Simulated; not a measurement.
# AlPF6: one molecule under many settings, part 2 of 2

Gaussian basis; the settings change from run to run. The steps go on from the part before.

### 9 CAM-B3LYP/def2-TZVP

Options: unrestricted orbitals, the search for lower states set to light.

in.yaml reads:

```yaml
crystal:
  periodic: [false, false, false]
  atoms:
    - {symbol: F, position_ang: [-0.091803, -1.818215, 1.441054]}
    - {symbol: Al, position_ang: [0.852180, -1.158821, 0.266342]}
    - {symbol: F, position_ang: [2.188908, -0.308823, 0.709648]}
    - {symbol: F, position_ang: [0.783436, -1.790253, -1.251064]}
    - {symbol: P, position_ang: [-0.625453, 0.850640, -0.195090]}
    - {symbol: F, position_ang: [-0.895599, 1.811749, 0.979096]}
    - {symbol: F, position_ang: [-0.148540, 1.841938, -1.274564]}
    - {symbol: F, position_ang: [-2.063128, 0.571787, -0.675400]}
basis:
  gaussian: {orbitals: def2-TZVP}
magnetization: {spin_polarized: true, initial_magnetization: 0}
hamiltonian: {xc: {name: CAM-B3LYP}}
scf: {lower_state_search: light}
output: {forces: true}
```

The run is started by

```sh
$ dft run in.yaml --threads 4 --pin off --events-out ev --progress --plain --max-ram 11315MiB
```

The program printed:

```text
Functional definition: CAM-B3LYP
  name "CAM-B3LYP"
  cite "Yanai, Tew & Handy, Chem. Phys. Lett. 393, 51 (2004) doi:10.1016/j.cplett.2004.06.011"
  cite "Iikura, Tsuneda, Yanai & Hirao, J. Chem. Phys. 115, 3540 (2001) doi:10.1063/1.1383587"
  cite "Becke, Phys. Rev. A 38, 3098 (1988) doi:10.1103/PhysRevA.38.3098"
  cite "Lee, Yang & Parr, Phys. Rev. B 37, 785 (1988) doi:10.1103/PhysRevB.37.785"
  cite "Vosko, Wilk & Nusair, Can. J. Phys. 58, 1200 (1980) doi:10.1139/p80-159"
  parameter alpha = 0.19
  parameter beta = 0.46
  parameter omega = 0.33/bohr
  parameter ac = 0.81
  # Exact exchange under (alpha + beta erf(omega r))/r, Becke's under what is left of 1/r.
  exchange = (1 - alpha - beta)*b88_x + beta*b88_x_sr(omega) + alpha*exact_x + beta*exact_x_lr(omega)
  correlation = (1 - ac)*vwn5_c + ac*lyp_c
1477 factors; their error is unknown
286 factors; integrals over basis functions are off by at most 6.0e-6 eV
mean field evaluation 1: about -32192.6095 eV, gradient 5.7e1 eV
mean field evaluation 2: about -32184.7328 eV, gradient 8.1e1 eV
mean field evaluation 4: about -32201.6479 eV, gradient 1.5e0 eV
mean field evaluation 8: about -32201.7181 eV, gradient 1.7e-2 eV
mean field -32201.71811244 eV, -1183.3913135238 hartree, gradient 1.7e-5 eV, S^2 0.000000; 0 other end points of the search recorded, 0 dependent functions left out
the calculation of the forces begins
reference -32201.71823160 eV, -1183.3913179029 hartree; 41, 41 occupied and 219, 219 virtual orbitals, 1477 factors
Total energy: -32201.71823160 eV, -1183.3913179029 hartree
Atom 0 at    -0.091803    -1.818215     1.441054 Å, force     0.043706     0.021693    -0.047701 eV/Å
Atom 1 at     0.852180    -1.158821     0.266342 Å, force     0.039556    -0.054121     0.012306 eV/Å
Atom 2 at     2.188908    -0.308823     0.709648 Å, force    -0.051641    -0.041246    -0.016951 eV/Å
Atom 3 at     0.783436    -1.790253    -1.251064 Å, force     0.007478     0.020387     0.064545 eV/Å
Atom 4 at    -0.625453     0.850640    -0.195090 Å, force    -0.019038     0.026113    -0.005959 eV/Å
Atom 5 at    -0.895599     1.811749     0.979096 Å, force    -0.008159     0.003976    -0.018341 eV/Å
Atom 6 at    -0.148540     1.841938    -1.274564 Å, force    -0.017681     0.003755     0.009588 eV/Å
Atom 7 at    -2.063128     0.571787    -0.675400 Å, force     0.005780     0.019442     0.002513 eV/Å
Dipole moment:    -0.362854     0.493545    -0.113048 e Å
```

Run time: 3.2 s. Hardware: 4 threads of AMD EPYC 9R45, shared host; peak memory 1.2 GiB.

Largest force 0.068 eV/Å, dipole 2.99 D, ⟨S²⟩ 0.000.

### 10 wB97X-V/cc-pCVTZ

Set apart from the defaults: atoms shaken by 0.08 Å.

in.yaml reads:

```yaml
crystal:
  periodic: [false, false, false]
  atoms:
    - {symbol: F, position_ang: [-0.076911, -1.932498, 1.549156]}
    - {symbol: Al, position_ang: [0.821582, -1.158077, 0.283444]}
    - {symbol: F, position_ang: [2.282461, -0.360092, 0.809972]}
    - {symbol: F, position_ang: [0.918274, -1.948358, -1.245964]}
    - {symbol: P, position_ang: [-0.579796, 0.842489, -0.238859]}
    - {symbol: F, position_ang: [-0.969797, 1.842684, 0.821334]}
    - {symbol: F, position_ang: [-0.148441, 1.710779, -1.275660]}
    - {symbol: F, position_ang: [-1.937945, 0.500807, -0.800160]}
basis:
  gaussian: {orbitals: cc-pCVTZ}
hamiltonian: {xc: {name: wB97X-V}}
```

The command is unchanged.

The program printed:

```text
Functional definition: wB97X-V
  name "wB97X-V"
  cite "Mardirossian & Head-Gordon, Phys. Chem. Chem. Phys. 16, 9904 (2014) doi:10.1039/C3CP54374A"
  cite "Becke, J. Chem. Phys. 107, 8554 (1997) doi:10.1063/1.475007"
  cite "Vydrov & Van Voorhis, J. Chem. Phys. 133, 244103 (2010) doi:10.1063/1.3521275"
  parameter omega = 0.3/bohr
  parameter cx = 0.167
  parameter cx1 = 0.603
  parameter cx2 = 1.194
  parameter css0 = 0.556
  parameter css1 = -0.257
  parameter cos0 = 1.219
  parameter cos1 = -1.850
  parameter b = 6.0
  parameter c = 0.01
  exchange = spin_sum(e_x_unif_sr(omega)*poly(b97_u_x, 1 - cx, cx1, cx2)) + cx*exact_x_sr(omega) + exact_x_lr(omega)
  correlation = spin_sum(e_c_pw_same_spin*poly(b97_u_same, css0, css1))
      + integral(e_c_pw_opposite_spin*poly(b97_u_opposite, cos0, cos1)) + vv10(b, c)
1978 factors; their error is unknown
270 factors; integrals over basis functions are off by at most 4.3e-6 eV
mean field evaluation 1: about -32186.2825 eV, gradient 7.6e1 eV
mean field evaluation 2: about -32184.2076 eV, gradient 9.4e1 eV
mean field evaluation 4: about -32195.0264 eV, gradient 2.5e0 eV
mean field evaluation 8: about -32195.0286 eV, gradient 3.5e-2 eV
mean field evaluation 16: about -32195.0330 eV, gradient 1.5e-4 eV
mean field -32195.03299551 eV, -1183.1456400079 hartree, gradient 2.4e-5 eV, S^2 0.000000; 0 other end points of the search recorded, 0 dependent functions left out
reference -32195.03299322 eV, -1183.1456399238 hartree; 41, 41 occupied and 335, 335 virtual orbitals, 1978 factors
Total energy: -32195.03299322 eV, -1183.1456399238 hartree
```

Wall time 4.3 s (4 threads of AMD EPYC 9R45, shared host); peak memory 1.3 GiB.

### 11 The runs in one table

| level | charge | multiplicity | geometry | functions | energy (eV) | time |
| --- | --- | --- | --- | --- | --- | --- |
| wB97X-V/cc-pVTZ | 0 | 1 | relaxed | 248 | -32195.103 | 19 s |
| revPBE0/cc-pVTZ-DK | 0 | 1 | relaxed | 248 | -32240.266 | 1.8 s |
| wPBEh/x2c-TZVPPall | -1 | 2 | shaken | 270 | -32228.547 | 4.3 s |
| LC-wPBE/cc-pCVTZ | 0 | 1 | relaxed | 376 | -32190.242 | 1.6 s |
| r2SCANh/cc-pCVTZ | 0 | 1 | relaxed | 376 | -32195.258 | 16 s |
| PBE-QIDH/def2-TZVPP | 0 | 1 | shaken | 270 | -32168.858 | 2.8 s |
| wB97X/cc-pCVTZ | 0 | 1 | scaled | 376 | -32197.270 | 5.5 s |
| CAM-B3LYP/def2-TZVP | 0 | 1 | relaxed | 260 | -32201.718 | 3.2 s |
| wB97X-V/cc-pCVTZ | 0 | 1 | shaken | 376 | -32195.033 | 4.3 s |

### 12 Outcome

This closing draws on all 2 parts.

| quantity | value |
| --- | --- |
| runs | 9 |
| quickest | LC-wPBE/cc-pCVTZ, 1.6 s |
| slowest | wB97X-V/cc-pVTZ, 19 s |
| spread of total energies, same state and geometry | 50.0 eV |
| dipole, same state and geometry | 2.99 to 3.11 D |

**Reading.** wB97X-V/cc-pVTZ took 12 times as long as LC-wPBE/cc-pCVTZ. The jobs differ in tasks and options as well as level. Total energies at one charge and spin differ by 50 eV between levels, so only differences within one level mean anything. Some of these runs are scalar-relativistic and others not, which shifts the totals of all-electron atoms past neon by several eV an atom and more; core potentials, where a basis has them, take the core out of the total altogether. At the PBE0-D4/def2-TZVP geometry and in the same state, the sound runs without point charges leave forces up to 0.61 eV/Å (wB97X-V/cc-pVTZ), against 5.6 eV/Å where the atoms were moved. At that geometry and state the dipole changes by 4 % between the lowest and highest value.
